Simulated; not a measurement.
# C5N: a trial structure relaxed, part 2 of 3

Where does this trial cell of C5N go when cell and atoms are let free?

DFT PBE, scalar-relativistic, plane waves, PAW.

## 4. Rough relaxation on the coarse mesh

Input file input.yaml:

```yaml
crystal:
  lattice:
    - [1.84788566, -5.42401105, 0.0]
    - [1.84788566, 5.42401105, 0.0]
    - [0.0, 0.0, 3.6904915]
  atoms:
    - { symbol: C, position: [0.33658183, 0.66341817, 0.0] }
    - { symbol: C, position: [0.66341817, 0.33658183, 0.0] }
    - { symbol: C, position: [0.5, 0.5, 0.5] }
    - { symbol: C, position: [0.83416557, 0.16583443, 0.5] }
    - { symbol: C, position: [0.16583443, 0.83416557, 0.5] }
    - { symbol: "N", position: [0.0, 0.0, 0.0] }
basis:
  ecutwfc: 420
kpoints:
  mp_grid: { grid: [6, 6, 6] }
hamiltonian:
  xc: pbe
scf:
  occupations: { method: gaussian, width: 0.1 }
  lower_state_search: "off"
output:
  forces: true
  stress: true
  eigenvalues: true
relax:
  adjacent_minimum: "off"
  f_tol: 0.04
  max_steps: 70
  cell: { stress_tol: 0.4 }
```

Launch:

```console
$ dft run input.yaml --threads 1 --pin off --max-ram 2560MiB --backend cpu --events-out ev --progress --plain --runs-dir out
```

Log:

```text
Warning: RAYON_NUM_THREADS=1 ignored (pool sized by the plan → 1); use --threads N
Engine: dft, x86_64-unknown-linux-gnu
Pseudopotentials: kind: paw
Pseudopotential: C, paw, valence charge 4, recommended cutoff 420 eV (normal), C.paw
Pseudopotential: N, paw, valence charge 5, recommended cutoff 420 eV (normal), N.paw
Functional definition: PBE
  parameter kappa = 0.804
  parameter beta = 0.06672455060314922
  exchange = pbe_x(kappa = kappa, mu = beta*pi^2/3)
  correlation = pbe_c(beta = beta)
Crystal: 6 atoms, lattice volume = 73.979 Å³
Basis set: ecut = 420 eV, 1445 PW (Γ), exchange–correlation on 80×80×50 points (8 copies of the dense FFT grid, shifted against one another)
Bands: 19, of which v1, the nominal top of the filled ones, is band 13 counted from 1 (12 counted from 0)
Symmetry: 8 space group operations
Space group: Cmmm (ITA 65), of the structure as read, at distance tolerance 4.2e-5 Å
k-points: 52 of 216
Non-local potential: C, projectors of the file, l = 0: 2, l = 1: 2, l = 2: 1
Non-local potential: N, projectors of the file, l = 0: 2, l = 1: 2, l = 2: 1
PAW form: soft (Blöchl's): semilocal exchange-correlation on the pseudo side does not see the compensation charge
PAW one-centre angular grid: C, 110 points (default); XC on 64 Gauss nodes
PAW one-centre angular grid: N, 110 points (default); XC on 64 Gauss nodes
Initial density: superposition of atomic densities (neutral atoms: chi_scale 0, normalization atom), corrected by the library's trained network
Initial wavefunctions: pseudopotential atomic-orbital guess
Functional: x = pbe(κ = 0.804, μ = 0.2195149727645171), c = pbe(β = 0.06672455060314922)
SCF iter   1: F=—  HF=-1607.425745 eV  |F-HF|=—  |Δ(HF+E_count)|=         —  Δρ=2.66e-3  dr2=5.58e-3  ethr=1.77e-3  ⟨swp⟩=3.8  Hψ=3670  notcnv=0
preconditioner: auto → Kerker (q_TF=auto, 2.277 Å⁻¹)  [metal: Δε(μ)=0.059 eV  Ē_g=6.943 eV  σ=0.100 eV  W_gap=0.30  n_scr=12 (ndim 8)  ℏωp=21.6 eV  f_vac=0.000  D(μ)=4.22/eV (n_scr^D=38)]
SCF iter   2: F=—  HF=-1607.421181 eV  |F-HF|=—  |Δ(HF+E_count)|=   4.56e-3  Δρ=1.29e-3  dr2=1.22e-3  ethr=2.23e-5  ⟨swp⟩=1.7  Hψ=1698  notcnv=0
SCF iter   3: F=—  HF=-1607.421391 eV  |F-HF|=—  |Δ(HF+E_count)|=   2.11e-4  Δρ=3.14e-4  dr2=9.38e-5  ethr=4.88e-6  ⟨swp⟩=2.2  Hψ=1571  notcnv=0
SCF iter   4: F=—  HF=-1607.421372 eV  |F-HF|=—  |Δ(HF+E_count)|=   1.92e-5  Δρ=7.89e-5  dr2=5.20e-6  ethr=3.75e-7  ⟨swp⟩=1.1  Hψ=934  notcnv=0
SCF iter   5: F=—  HF=-1607.421375 eV  |F-HF|=—  |Δ(HF+E_count)|=   2.79e-6  Δρ=1.83e-5  dr2=2.75e-7  ethr=2.08e-8  ⟨swp⟩=2.6  Hψ=1582  notcnv=0
SCF iter   6: F=-1607.421375 eV  HF=-1607.421375 eV  |F-HF|=2.16e-8  |Δ(HF+E_count)|=   1.24e-7  Δρ=6.32e-6  dr2=3.50e-8  ethr=4.00e-10  ⟨swp⟩=5.1  Hψ=3330  notcnv=0
SCF 1 converged in 6 iterations: F = -1607.421375 eV  dr2 = 3.50e-8
relax step   1: F+E_penalty+E_count = -1607.42137484 eV  Δ(F+E_penalty+E_count) = +0.000e0 eV  max|allowed force component| = 1.604e-1 eV/Å  Δτ_max = 0.0000 Å  P = -29.162 GPa  Ω = 73.979 Å³  (6 SCF iters, dr2 threshold 1.00e-7 eV, accepted)
[... from here on, the SCF cycles and remarks between the steps are left out, and one step in 2 is shown ...]
relax step   2: F+E_penalty+E_count = -1609.25554160 eV  Δ(F+E_penalty+E_count) = -1.834e0 eV  max|allowed force component| = 1.820e-1 eV/Å  Δτ_max = 0.0072 Å  P = -27.543 GPa  Ω = 63.876 Å³  energy of the carried Pulay correction = +2.238e-2 eV  (6 SCF iters, dr2 threshold 6.00e-7 eV, accepted)
relax step   4: F+E_penalty+E_count = -1611.40972057 eV  Δ(F+E_penalty+E_count) = -7.937e-1 eV  max|allowed force component| = 6.519e-1 eV/Å  Δτ_max = 0.0294 Å  P = -10.998 GPa  Ω = 48.709 Å³  energy of the carried Pulay correction = +6.291e-2 eV  (6 SCF iters, dr2 threshold 6.00e-7 eV, accepted)
relax step   6: F+E_penalty+E_count = -1613.50494211 eV  Δ(F+E_penalty+E_count) = -1.371e0 eV  max|allowed force component| = 3.101e0 eV/Å  Δτ_max = 0.1882 Å  P = +1.213 GPa  Ω = 41.471 Å³  energy of the carried Pulay correction = +8.598e-2 eV  (6 SCF iters, dr2 threshold 6.00e-7 eV, accepted)
relax step   8: F+E_penalty+E_count = -1617.37929241 eV  Δ(F+E_penalty+E_count) = -1.961e0 eV  max|allowed force component| = 4.061e0 eV/Å  Δτ_max = 0.1265 Å  P = -0.312 GPa  Ω = 38.641 Å³  energy of the carried Pulay correction = +9.577e-2 eV  (6 SCF iters, dr2 threshold 6.00e-7 eV, accepted)
relax step  10: F+E_penalty+E_count = -1620.50261524 eV  Δ(F+E_penalty+E_count) = -1.308e0 eV  max|allowed force component| = 2.007e0 eV/Å  Δτ_max = 0.1950 Å  P = +15.990 GPa  Ω = 39.570 Å³  energy of the carried Pulay correction = +9.250e-2 eV  (6 SCF iters, dr2 threshold 6.00e-7 eV, accepted)
relax step  12: F+E_penalty+E_count = -1622.25743345 eV  Δ(F+E_penalty+E_count) = -9.203e-1 eV  max|allowed force component| = 9.893e-1 eV/Å  Δτ_max = 0.1953 Å  P = +6.774 GPa  Ω = 43.809 Å³  energy of the carried Pulay correction = +7.822e-2 eV  (7 SCF iters, dr2 threshold 6.00e-7 eV, accepted)
relax step  14: F+E_penalty+E_count = -1623.44295691 eV  Δ(F+E_penalty+E_count) = -5.799e-1 eV  max|allowed force component| = 2.568e-1 eV/Å  Δτ_max = 0.0538 Å  P = -3.896 GPa  Ω = 44.799 Å³  energy of the carried Pulay correction = +7.503e-2 eV  (6 SCF iters, dr2 threshold 6.00e-7 eV, accepted)
relax step  16: F+E_penalty+E_count = -1624.24900463 eV  Δ(F+E_penalty+E_count) = -3.563e-1 eV  max|allowed force component| = 4.176e-1 eV/Å  Δτ_max = 0.0182 Å  P = -5.741 GPa  Ω = 41.837 Å³  energy of the carried Pulay correction = +8.474e-2 eV  (6 SCF iters, dr2 threshold 6.00e-7 eV, accepted)
relax step  18: F+E_penalty+E_count = -1624.35397595 eV  Δ(F+E_penalty+E_count) = -4.331e-2 eV  max|allowed force component| = 9.561e-1 eV/Å  Δτ_max = 0.0703 Å  P = +7.007 GPa  Ω = 38.659 Å³  energy of the carried Pulay correction = +9.570e-2 eV  (6 SCF iters, dr2 threshold 6.00e-7 eV, accepted)
relax step  20: F+E_penalty+E_count = -1624.79930734 eV  Δ(F+E_penalty+E_count) = -2.808e-1 eV  max|allowed force component| = 1.238e0 eV/Å  Δτ_max = 0.0764 Å  P = -0.247 GPa  Ω = 40.043 Å³  energy of the carried Pulay correction = +9.086e-2 eV  (6 SCF iters, dr2 threshold 6.00e-7 eV, accepted)
relax step  22: F+E_penalty+E_count = -1625.64240894 eV  Δ(F+E_penalty+E_count) = -3.119e-1 eV  max|allowed force component| = 4.540e-1 eV/Å  Δτ_max = 0.0591 Å  P = +9.596 GPa  Ω = 38.869 Å³  energy of the carried Pulay correction = +9.496e-2 eV  (6 SCF iters, dr2 threshold 6.00e-7 eV, accepted)
relax step  24: F+E_penalty+E_count = -1625.82242132 eV  Δ(F+E_penalty+E_count) = -8.930e-2 eV  max|allowed force component| = 3.811e-1 eV/Å  Δτ_max = 0.0236 Å  P = -0.878 GPa  Ω = 41.444 Å³  energy of the carried Pulay correction = +8.606e-2 eV  (6 SCF iters, dr2 threshold 6.00e-7 eV, accepted)
relax step  26: F+E_penalty+E_count = -1625.86146502 eV  Δ(F+E_penalty+E_count) = -1.355e-2 eV  max|allowed force component| = 2.075e-1 eV/Å  Δτ_max = 0.0177 Å  P = -0.274 GPa  Ω = 41.915 Å³  energy of the carried Pulay correction = +8.448e-2 eV  (6 SCF iters, dr2 threshold 6.00e-7 eV, accepted)
relax step  28: F+E_penalty+E_count = -1625.86507260 eV  Δ(F+E_penalty+E_count) = -2.380e-3 eV  max|allowed force component| = 8.307e-3 eV/Å  Δτ_max = 0.0044 Å  P = -0.136 GPa  Ω = 41.897 Å³  energy of the carried Pulay correction = +8.454e-2 eV  (6 SCF iters, dr2 threshold 6.00e-7 eV, accepted)
relax step  30: F+E_penalty+E_count = -1626.50762531 eV  Δ(F+E_penalty+E_count) = -1.910e-1 eV  max|allowed force component| = 2.128e-1 eV/Å  Δτ_max = 0.0249 Å  P = +5.735 GPa  Ω = 42.853 Å³  energy of the carried Pulay correction = -5.066e-3 eV  (6 SCF iters, dr2 threshold 6.00e-7 eV, accepted)
relax step  32: F+E_penalty+E_count = -1626.73948195 eV  Δ(F+E_penalty+E_count) = -7.870e-2 eV  max|allowed force component| = 4.151e-1 eV/Å  Δτ_max = 0.0155 Å  P = -2.188 GPa  Ω = 45.651 Å³  energy of the carried Pulay correction = -1.901e-2 eV  (6 SCF iters, dr2 threshold 6.00e-7 eV, accepted)
relax step  34: F+E_penalty+E_count = -1626.81328455 eV  Δ(F+E_penalty+E_count) = -6.744e-3 eV  max|allowed force component| = 5.627e-2 eV/Å  Δτ_max = 0.0146 Å  P = +0.517 GPa  Ω = 46.943 Å³  energy of the carried Pulay correction = -2.556e-2 eV  (6 SCF iters, dr2 threshold 6.00e-7 eV, accepted)
relax step  36: F+E_penalty+E_count = -1626.81257765 eV  Δ(F+E_penalty+E_count) = +2.768e-4 eV  max|allowed force component| = 1.447e-2 eV/Å  Δτ_max = 0.0004 Å  P = -0.072 GPa  Ω = 47.187 Å³  energy of the carried Pulay correction = -2.671e-2 eV  (6 SCF iters, dr2 threshold 4.22e-7 eV, accepted)
relax step  38: F+E_penalty+E_count = -1626.97690236 eV  Δ(F+E_penalty+E_count) = -3.854e-2 eV  max|allowed force component| = 7.166e-2 eV/Å  Δτ_max = 0.0247 Å  P = +1.604 GPa  Ω = 48.651 Å³  energy of the carried Pulay correction = -7.602e-3 eV  (7 SCF iters, dr2 threshold 6.00e-7 eV, accepted)
relax step  40: F+E_penalty+E_count = -1626.99541669 eV  Δ(F+E_penalty+E_count) = +4.942e-4 eV  max|allowed force component| = 6.324e-2 eV/Å  Δτ_max = 0.0202 Å  P = +0.319 GPa  Ω = 51.466 Å³  energy of the carried Pulay correction = -2.713e-2 eV  (9 SCF iters, dr2 threshold 6.00e-7 eV, accepted)
relax step  42: F+E_penalty+E_count = -1626.99518743 eV  Δ(F+E_penalty+E_count) = +2.293e-4 eV  max|allowed force component| = 9.480e-3 eV/Å  Δτ_max = 0.0007 Å  P = +0.028 GPa  Ω = 51.516 Å³  energy of the carried Pulay correction = -2.755e-2 eV  (7 SCF iters, accepted)
relax step  44: F+E_penalty+E_count = -1627.04247703 eV  Δ(F+E_penalty+E_count) = -3.143e-3 eV  max|allowed force component| = 1.818e-2 eV/Å  Δτ_max = 0.0099 Å  P = +0.335 GPa  Ω = 52.194 Å³  energy of the carried Pulay correction = -3.124e-3 eV  (5 SCF iters, dr2 threshold 6.00e-7 eV, accepted)
relax step  46: F+E_penalty+E_count = -1627.04034470 eV  Δ(F+E_penalty+E_count) = +1.722e-3 eV  max|allowed force component| = 8.978e-4 eV/Å  Δτ_max = 0.0047 Å  P = +0.006 GPa  Ω = 53.713 Å³  energy of the carried Pulay correction = -1.113e-2 eV  (5 SCF iters, dr2 threshold 6.00e-7 eV, accepted)
relax step  48: F+E_penalty+E_count = -1627.05226713 eV  Δ(F+E_penalty+E_count) = +2.221e-3 eV  max|allowed force component| = 2.475e-2 eV/Å  Δτ_max = 0.0141 Å  P = +0.107 GPa  Ω = 54.762 Å³  energy of the carried Pulay correction = -4.748e-3 eV  (6 SCF iters, dr2 threshold 6.00e-7 eV, accepted)
relax step  50: F+E_penalty+E_count = -1627.05175482 eV  Δ(F+E_penalty+E_count) = +5.123e-4 eV  max|allowed force component| = 1.955e-2 eV/Å  Δτ_max = 0.0017 Å  P = +0.014 GPa  Ω = 54.909 Å³  energy of the carried Pulay correction = -5.457e-3 eV  (9 SCF iters, accepted)
relax step  51: F+E_penalty+E_count = -1627.05779920 eV  Δ(F+E_penalty+E_count) = -6.044e-3 eV  max|allowed force component| = 1.797e-2 eV/Å  Δτ_max = 0.0000 Å  P = +0.048 GPa  Ω = 54.909 Å³  stress off target by 3.40e-1 GPa  SCF on the basis re-selected at this cell (its energy is not comparable with the rows above)  (5 SCF iters)
[... 1 line left out ...]
SCF converged after 5 iterations
Free energy (F): -1627.057799 eV
Harris-Foulkes:  -1627.057799 eV  (|F-HF|=6.92e-10)
Internal energy: -1627.051393 eV  (E = F + TS)
E sigma→0 (E₀):  -1627.054596 eV
Entropy (-TS):   -0.006406 eV (-1.068 meV/atom)
Fermi energy:    5.753170 eV
--- Per-component energies (eV) ---
  E_band       = -62.918108
  E_kinetic    = 570.043012
  E_local      = -1466.846670  (includes V_loc(G=0)·N_el)
  E_nonlocal   = 181.916435
  E_hartree    = 534.651130
  E_xc         = -295.942072
  E_vxc        = -368.344694  (∫ρ·V_xc dr)
  E_paw        = -620.650589  (= ΣΔE_a)
  E_vpaw       = -48.987685  (= ΣTr[D̂ρ^β])
  E_aug_tail   = 0.000126  (compensation charges beyond the density's cutoff)
  E_ewald      = -530.222764
  E_smearing   = -0.006406  (= −TS)
  E_closure    = 0.000000  (closes the sum)
  Σ components = -1627.057799   (vs F -1627.057799, Δ=0.00e0)
--- Forces (eV/Å), atoms counted from 1 ---
  atom   1  C      0.00000000    -0.01014150     0.00000000
  atom   2  C      0.00000000     0.01014150     0.00000000
  atom   3  C      0.00000000     0.00000000     0.00000000
  atom   4  C      0.00000000    -0.01797339     0.00000000
  atom   5  C      0.00000000     0.01797339     0.00000000
  atom   6  N      0.00000000     0.00000000     0.00000000
  max |Σ_I F_I| component: 3.47e-18 eV/Å
--- Stress (GPa, compression-positive) ---
        0.169443       0.000000       0.000000
        0.000000       0.314910       0.000000
        0.000000       0.000000      -0.340256
  P = ⅓ Tr σ = 0.0480 GPa (0.480 kbar)
--- Band table (eV; the first three rows and the last of 52) ---
  k-point 0: bands = ["-15.4361", "-15.1049", "-10.6500", "-3.8762", "-1.2449", "0.1948", "0.5938", "1.9735", "2.9391", "2.9902", "3.1795", "5.4841", "7.3308", "8.3974", "11.5197", "12.4142", "13.1248", "13.6858", "13.7438"]
  k-point 1: bands = ["-14.8877", "-14.5720", "-10.1363", "-3.7566", "-2.0130", "-1.9887", "-0.6420", "0.9856", "2.5678", "3.3576", "3.3739", "5.3917", "8.9183", "9.0886", "10.3657", "12.7606", "13.2146", "14.5072", "15.3673"]
  k-point 2: bands = ["-13.2727", "-13.0392", "-8.6078", "-6.7656", "-6.0308", "-2.7521", "-1.8655", "1.1066", "3.9435", "4.1963", "4.2646", "4.4646", "7.4518", "10.3363", "11.3132", "11.6598", "11.9245", "13.4275", "15.1199"]
  k-point 51: bands = ["-11.4361", "-11.2501", "-9.6785", "-8.5631", "-6.2636", "-5.9382", "-0.8548", "2.5224", "3.3747", "4.6586", "4.7208", "5.2217", "6.0190", "9.0734", "11.0117", "11.5606", "13.1604", "13.2206", "14.6960"]
--- Relaxed structure (46 steps of the walk, 44 accepted, 5 SCFs on fresh bases) ---
  F+E_penalty+E_count = -1627.05779920 eV   max|allowed force component| = 1.797e-2 eV/Å   (the final SCF, on the basis selected at the relaxed cell)
  cell:  # Å, volume = 54.9091 Å³
    - [1.145863170358198, -9.98965688243904, 0.0]
    - [1.145863170358198, 9.98965688243904, 0.0]
    - [0.0, 0.0, 2.3984531047879445]
  atoms:
    - { symbol: C, position: [0.31513686906142, 0.6848631309385802, 0.0] }
    - { symbol: C, position: [0.6848631309385802, 0.31513686906142, 0.0] }
    - { symbol: C, position: [0.5, 0.5, 0.4999999999999999] }
    - { symbol: C, position: [0.7242121375807872, 0.2757878624192128, 0.4999999999999999] }
    - { symbol: C, position: [0.2757878624192128, 0.7242121375807872, 0.4999999999999999] }
    - { symbol: N, position: [9.632169201912895e-19, -9.632169201912898e-19, 0.0] }
```

Wall time 2.4 min (1 thread of Intel Xeon Platinum 8488C (Sapphire Rapids), shared host); peak memory 0.49 GiB.

Step by step:

```
step  energy from step 1 (eV/cell)  largest force component (eV/Å)  pressure (GPa)  volume (Å³)
   1                        0.0000                          0.1604          -29.16        73.98
   2                       -1.8342                          0.1820          -27.54        63.88
   3                       -3.1947                          0.2569          -21.43        55.42
   4                       -3.9883                          0.6519          -11.00        48.71
   5                       -4.7125                          1.9182           -3.27        44.72
   6                       -6.0836                          3.1005            1.21        41.47
   7                       -7.9966                          3.7495           -0.81        39.65
   8                       -9.9579                          4.0615           -0.31        38.64
   9                      -11.7731                          3.7648           11.98        37.73
  10                      -13.0812                          2.0071           15.99        39.57
  11                      -13.9158                          2.0286            0.23        43.04
  12                      -14.8361                          0.9893            6.77        43.81
  13                      -15.4417                          0.5909           -2.47        45.32
  14                      -16.0216                          0.2568           -3.90        44.80
  15                      -16.4714                          0.2655           -5.32        43.51
  16                      -16.8276                          0.4176           -5.74        41.84
  17                      -16.8893                          1.1739            8.17        39.05
  18                      -16.9326                          0.9561            7.01        38.66
  19                      -17.0971                          1.0864           -3.32        40.08
  20                      -17.3779                          1.2383           -0.25        40.04
  21                      -17.9092                          0.7940            2.85        39.64
  22                      -18.2210                          0.4540            9.60        38.87
  23                      -18.3117                          0.9417            7.05        40.24
  24                      -18.4010                          0.3811           -0.88        41.44
  25                      -18.4265                          0.5590           -0.15        42.22
  26                      -18.4401                          0.2075           -0.27        41.92
  27                      -18.4413                          0.1863           -0.15        41.90
  28                      -18.4437                          0.0083           -0.14        41.90
  29                      -18.8953                          0.0667            6.72        41.90
  30                      -19.0863                          0.2128            5.73        42.85
  31                      -19.2394                          0.2159            6.72        43.84
  32                      -19.3181                          0.4151           -2.19        45.65
  33                      -19.3852                          0.1593           -0.11        46.40
  34                      -19.3919                          0.0563            0.52        46.94
  35                      -19.3915                          0.0073            0.09        47.12
  36                      -19.3912                          0.0145           -0.07        47.19
  37                      -19.5170                          0.0329            2.44        47.19
  38                      -19.5555                          0.0717            1.60        48.65
  39                      -19.5745                          0.1090            1.18        50.02
  40                      -19.5740                          0.0632            0.32        51.47
  41                      -19.5698                          0.2751           -1.16        51.54
  42                      -19.5738                          0.0095            0.03        51.52
  43                      -19.6180                          0.0041            0.41        51.52
  44                      -19.6211                          0.0182            0.34        52.19
  45                      -19.6207                          0.0269            0.46        53.27
  46                      -19.6190                          0.0009            0.01        53.71
  47                      -19.6331                          0.0038            0.11        53.71
  48                      -19.6309                          0.0248            0.11        54.76
  49                      -19.5936                          0.7099           -2.97        55.09
  50                      -19.6304                          0.0196            0.01        54.91
  51                      -19.6364                          0.0180            0.05        54.91
```

Step 1 is the start. Steps 29, 37, 43, 47, 51 each repeat the geometry before them on a plane-wave basis chosen anew, so the energy can jump there without any move. Steps 41, 49 were tried and not accepted. The walk judges its steps with a correction for the finite basis (Pulay term) that this column leaves out, so accepted steps can climb here and lower ones be refused.

Lengths and angles in the start's conventional setting:

|  | before | after | change |
| --- | --- | --- | --- |
| a (Å) | 3.696 | 2.292 | -38.0 % |
| b (Å) | 10.848 | 19.979 | +84.2 % |
| c (Å) | 3.690 | 2.398 | -35.0 % |
| volume (Å³/atom) | 12.33 | 9.15 | -25.8 % |
| shortest distance (Å) | 2.559 | 1.434 | -44.0 % |
| space group (0.01 Å) | Cmmm | Cmmm | same |

Forces and stress were held to the start's 8 operations: a distortion of lower symmetry was not tested.

[end of part 2 of 3]
